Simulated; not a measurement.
# CdS: response to strain, part 2 of 2

Aim: deform CdS (zz strain of +2 %) and compute stress, forces and field gradients with LAPW, PAW and all-electron datasets made for the crystal.

DFT PBEsol; a database cell (COD). «Crystal datasets» are all-electron PAW datasets made for this crystal.

## (5) All-electron PAW on datasets made for the crystal

input.yaml

```yaml
crystal:
  lattice:
    - [4.1347992034, 0.0, 0.0]
    - [-2.0673996017, 3.5808411497, 0.0]
    - [0.0, 0.0, 6.88398]
  atoms:
    - { symbol: Cd, position: [0.3333333333, 0.6666666667, 0.0] }
    - { symbol: Cd, position: [0.6666666667, 0.3333333333, 0.5] }
    - { symbol: S, position: [0.3333333333, 0.6666666667, 0.385] }
    - { symbol: S, position: [0.6666666667, 0.3333333333, 0.885] }
kpoints:
  mp_grid: { grid: [7, 7, 4] }
scf:
  occupations: { method: fermi_dirac, width: 0.01 }
hamiltonian:
  xc: pbesol
  pseudopotentials: { kind: all_electron, datasets: crystal }
output:
  forces: true
  stress: true
  eigenvalues: true
  efg: { contact_densities: true }
```

Started as:

```console
$ dft run input.yaml --threads 1 --pin off --max-ram 6144MiB --backend cpu --events-out ev --progress --plain --runs-dir out
```

The program printed:

```text
hamiltonian.pseudopotentials.datasets: crystal makes datasets for this crystal and solves the spheres of its atoms anew in each pass: cutoff 260.0 eV, the density's 1040.0 eV; for an error of 0.50 meV an atom under PBE, 2.0 meV for the cell; an energy difference from a run of another recipe may be off by several times the error for the cell, under r2SCAN by more, where some 0.1 meV an atom stays at smaller errors; S in spheres of 1.138 Å, 6 of its electrons in bands; Cd in spheres of 1.376 Å, 12 of its electrons in bands, 8 on its site; only band paths and densities of states list, in semicore columns, the levels of the semicore shells that are solved separately: 4s of Cd, 4p of Cd
Cd: output.efg is read without spin–orbit coupling, which moves field gradients at and beside such atoms by some per cent and up to a factor of two; PAW files take it under magnetization.noncollinear and magnetization.spin_orbit
Engine: dft
Pseudopotentials: kind: all_electron
Pseudopotential: Cd, paw, valence charge 20, recommended cutoff 260 eV (normal), Koelling and Harmon's equation, gaussian nucleus
Pseudopotential: S, paw, valence charge 6, recommended cutoff 260 eV (normal), Koelling and Harmon's equation, gaussian nucleus
Functional definition: PBEsol
  exchange = pbesol_x
  correlation = pbesol_c
Crystal: 4 atoms, lattice volume = 101.925 Å³
Basis set: ecut = 260 eV, 991 PW (Γ), exchange–correlation on 48×48×80 points (8 copies of the dense FFT grid, shifted against one another)
Bands: 22, of which v1, the nominal top of the filled ones, is band 18 counted from 1 (17 counted from 0)
Symmetry: 12 space group operations
Space group: P63mc (ITA 186), of the structure as read, at distance tolerance 4.7e-5 Å
k-points: 24 of 196 (time reversal used)
Non-local potential: Cd, projectors of the file, l = 0: 1, l = 1: 1, l = 2: 2
Non-local potential: S, projectors of the file, l = 0: 1, l = 1: 1, l = 2: 2
PAW form: soft (Blöchl's): semilocal exchange-correlation on the pseudo side does not see the compensation charge
PAW one-centre angular grid: Cd, 590 points (default); XC on its mesh's 1869 points in the sphere
PAW one-centre angular grid: S, 110 points (default); XC on its mesh's 1925 points in the sphere
Initial density: superposition of atomic densities (neutral atoms: chi_scale 0, normalization atom)
Initial wavefunctions: pseudopotential atomic-orbital guess
Functional: x = pbesol(κ = 0.804, μ = 0.12345679012345678), c = pbesol(β = 0.046)
iter 1 solved again at ethr=8.18e-3 eV; its pass at ethr=1.00e-1 eV (dr2=2.94e0 eV) is discarded
SCF iter   1: F=—  HF=-326024.573281 eV  |F-HF|=—  |Δ(HF+E_count)|=         —  Δρ=3.74e-2  dr2=2.96e0  ethr=8.18e-3  ⟨swp⟩=2.5  Hψ=2660  notcnv=0
preconditioner: auto → Resta (q_TF=auto, 2.294 Å⁻¹)  ε∞=5.7  [insulator: Δε(μ)=1.529 eV  Ē_g=10.221 eV  σ=0.010 eV  W_gap=1.00  n_scr=22 (ndim 8)  ℏωp=22.1 eV  f_vac=0.024  D(μ)=0.00/eV (n_scr^D=0)  ε∞_Penn≈5.7]
SCF iter   2: F=—  HF=-326023.772462 eV  |F-HF|=—  |Δ(HF+E_count)|=   8.01e-1  Δρ=1.74e-2  dr2=4.74e-1  ethr=8.18e-3  ⟨swp⟩=3.2  Hψ=1213  notcnv=0  defer=2
iter 3 solved again at ethr=1.01e-4 eV; its pass at ethr=1.32e-3 eV (dr2=3.63e-2 eV) is discarded
SCF iter   3: F=—  HF=-326023.652128 eV  |F-HF|=—  |Δ(HF+E_count)|=   1.20e-1  Δρ=6.14e-3  dr2=3.63e-2  ethr=1.01e-4  ⟨swp⟩=2.9  Hψ=2548  notcnv=0  defer=2
SCF iter   4: F=—  HF=-326023.652905 eV  |F-HF|=—  |Δ(HF+E_count)|=   7.77e-4  Δρ=2.48e-3  dr2=5.23e-3  ethr=1.01e-4  ⟨swp⟩=3.1  Hψ=1399  notcnv=0  defer=2
SCF iter   5: F=—  HF=-326023.653040 eV  |F-HF|=—  |Δ(HF+E_count)|=   1.35e-4  Δρ=7.19e-4  dr2=6.31e-4  ethr=1.45e-5  ⟨swp⟩=3.5  Hψ=1450  notcnv=0  defer=8
SCF iter   6: F=—  HF=-326023.653394 eV  |F-HF|=—  |Δ(HF+E_count)|=   3.54e-4  Δρ=3.78e-4  dr2=2.07e-4  ethr=1.75e-6  ⟨swp⟩=2.3  Hψ=1227  notcnv=0  defer=3
SCF iter   7: F=—  HF=-326023.653604 eV  |F-HF|=—  |Δ(HF+E_count)|=   2.11e-4  Δρ=9.38e-5  dr2=1.18e-5  ethr=5.76e-7  ⟨swp⟩=3.5  Hψ=1239  notcnv=0  defer=6
SCF iter   8: F=—  HF=-326023.653624 eV  |F-HF|=—  |Δ(HF+E_count)|=   1.96e-5  Δρ=3.38e-5  dr2=1.87e-6  ethr=3.27e-8  ⟨swp⟩=3.1  Hψ=1352  notcnv=0  defer=3
SCF iter   9: F=-326023.653626 eV  HF=-326023.653626 eV  |F-HF|=1.04e-7  |Δ(HF+E_count)|=   2.26e-6  Δρ=5.83e-6  dr2=5.29e-8  ethr=5.20e-9  ⟨swp⟩=3.0  Hψ=1196  notcnv=0
SCF 1 converged in 9 iterations: F = -326023.653628 eV  dr2 = 5.29e-8
  Residual-converged pass: ⟨swp⟩=4.0  Hψ=1684  notcnv=0  max |occ|·‖R‖ = 6.1e-6 eV (tolerance 6.7e-6 eV)  dr2=5.45e-8  dr2_onsite=3.15e-8  max |Δocc| = 0.0e0
SCF converged after 9 iterations
Free energy (F): -326023.653628 eV
Harris-Foulkes:  -326023.653627 eV  (|F-HF|=1.04e-7)
Internal energy: -326023.653628 eV  (E = F + TS)
E sigma→0 (E₀):  -326023.653628 eV
Past the cutoff: the bands carry plane waves up to 1.75 times it, of which those up to 1.5 times it add -0.000195 eV an atom, each by itself; the spheres take 0.000301 eV an atom off the energy for waves past 1.75 times it
By the cutoff:   a pressure is off by up to 0.006 GPa (1.2 times the spheres' own share and the shells' term, over an atom's volume, and 0.004 GPa: a bound that held against runs at twice the plane waves)
Past the cutoffs: a stress includes 0.0007 GPa for waves and charges beyond them, in addition to the slope of what the spheres take
In the spheres:  the bands' charges fall short by 1.5e-6 e at most (sound up to 1e-3), those of shells solved beside the bands by 1.7e-7 e (sound up to 5e-4)
Fermi energy:    7.776554 eV
--- Per-component energies (eV) ---
  The terms above E_closure are by the made datasets' own strengths, without shells solved beside the bands.
--- Forces (eV/Å), atoms counted from 1 ---
  atom   1  Cd     0.00000000     0.00000000     0.31336961
  atom   2  Cd     0.00000000    -0.00000000     0.31336961
  atom   3  S     -0.00000000     0.00000000    -0.31330898
  atom   4  S     -0.00000000    -0.00000000    -0.31330898
  max |Σ_I F_I| component: 1.21e-4 eV/Å
--- Stress (GPa, compression-positive) ---
       -0.338888       0.000000       0.000000
        0.000000      -0.338888       0.000000
        0.000000       0.000000      -3.709734
  P = ⅓ Tr σ = -1.4625 GPa (-14.625 kbar)
  It holds what live shells' own plane waves past their cutoff add
--- PAW observables at the nuclei: V_zz in 10²¹ V/m², potentials from the cell's mean, atoms counted from 1 ---
  atom   1  Cd V_zz =    +4.496269   η = 0.0000   by run symmetry: allowed
            electrostatic potential = -7701.583529 V   contact ρ = 1034344.380737 e/Å³
  atom   2  Cd V_zz =    +4.496269   η = 0.0000   by run symmetry: allowed
            electrostatic potential = -7701.583529 V   contact ρ = 1034344.380737 e/Å³
  atom   3  S  V_zz =    -0.505434   η = 0.0000   by run symmetry: allowed
            electrostatic potential = -1631.554221 V   contact ρ = 19717.749950 e/Å³
  atom   4  S  V_zz =    -0.505434   η = 0.0000   by run symmetry: allowed
            electrostatic potential = -1631.554221 V   contact ρ = 19717.749950 e/Å³
--- Band table (eV; the first three rows and the last of 24) ---
  k-point 0: bands = ["-4.9876", "-4.6007", "-0.4062", "-0.4062", "-0.3452", "-0.3452", "-0.3121", "0.0350", "0.0350", "0.1159", "0.1159", "0.4294", "3.0902", "6.6204", "6.6204", "7.1692", "7.2594", "7.2594", "8.2868", "9.9086"]
  k-point 1: bands = ["-4.9303", "-4.6561", "-0.3994", "-0.3994", "-0.3563", "-0.3563", "-0.2669", "0.0488", "0.0488", "0.1060", "0.1060", "0.2115", "3.6325", "6.1850", "6.7092", "6.7092", "7.1607", "7.1607", "9.1690", "9.9718"]
  k-point 2: bands = ["-4.7922", "-4.7922", "-0.3800", "-0.3800", "-0.3800", "-0.3800", "-0.0994", "-0.0994", "0.0793", "0.0793", "0.0793", "0.0793", "4.8233", "4.8233", "6.9300", "6.9300", "6.9300", "6.9300", "9.9256", "9.9256"]
  k-point 23: bands = ["-4.4731", "-4.4731", "-0.1969", "-0.1969", "-0.1598", "-0.1598", "0.0051", "0.0051", "0.0700", "0.0700", "0.5574", "0.5574", "3.2978", "3.2978", "4.9511", "4.9511", "6.1382", "6.1382", "11.3726", "11.3726"]
```

It took 16 s on 1 thread of Arm Neoverse V2, shared host; peak memory 0.66 GiB.

Result: pressure -1.46 GPa; gap on the k mesh 1.03 eV; largest force 0.313 eV/Å; Vzz Cd1 4.50 (η = 0.00), S3 -0.51 (η = 0.00) (10²¹ V/m²).

## (6) Stress and forces compared

Stress (GPa, compression positive):

```csv
method,xx,yy,zz,yz,xz,xy
LAPW,-0.34,-0.34,-3.71,0.00,0.00,0.00
PAW,-0.36,-0.36,-3.73,0.00,0.00,0.00
crystal datasets,-0.34,-0.34,-3.71,0.00,0.00,0.00
```

Forces (eV/Å):

```csv
atom,LAPW x,LAPW y,LAPW z,PAW x,PAW y,PAW z,crystal datasets x,crystal datasets y,crystal datasets z
Cd1,0.000,0.000,0.313,0.000,0.000,0.313,0.000,0.000,0.313
Cd2,0.000,0.000,0.313,0.000,0.000,0.313,0.000,0.000,0.313
S3,0.000,0.000,-0.313,0.000,0.000,-0.313,0.000,0.000,-0.313
S4,0.000,0.000,-0.313,0.000,0.000,-0.313,0.000,0.000,-0.313
```

| method | pressure (GPa) | gap on the k mesh (eV) | largest force (eV/Å) | Vzz Cd1 (10²¹ V/m²) | Vzz S3 (10²¹ V/m²) | SCF cycles, all passes |
| --- | --- | --- | --- | --- | --- | --- |
| LAPW | -1.46 | 1.03 | 0.313 | – | – | 9 |
| PAW | -1.48 | 1.03 | 0.313 | 4.42 | -0.51 | 7 |
| crystal datasets | -1.46 | 1.03 | 0.313 | 4.50 | -0.51 | 9 |

## (7) Results

What follows sums up all 2 parts.

| quantity | value |
| --- | --- |
| pressure | LAPW -1.46, PAW -1.48, crystal datasets -1.46 GPa |
| largest shear or deviatoric stress (LAPW) | 2.25 GPa |

What this shows: The largest part of the stress beyond the pressure is 2.25 GPa in size, in the zz component; the atoms are carried along and not relaxed. No run of the undeformed cell stands beside it, so the pressure holds what the given cell had before the change. PAW: stress within 0.03 GPa of LAPW, forces within 1 meV/Å. Crystal datasets: stress within 0.01 GPa of LAPW, forces within 1 meV/Å.
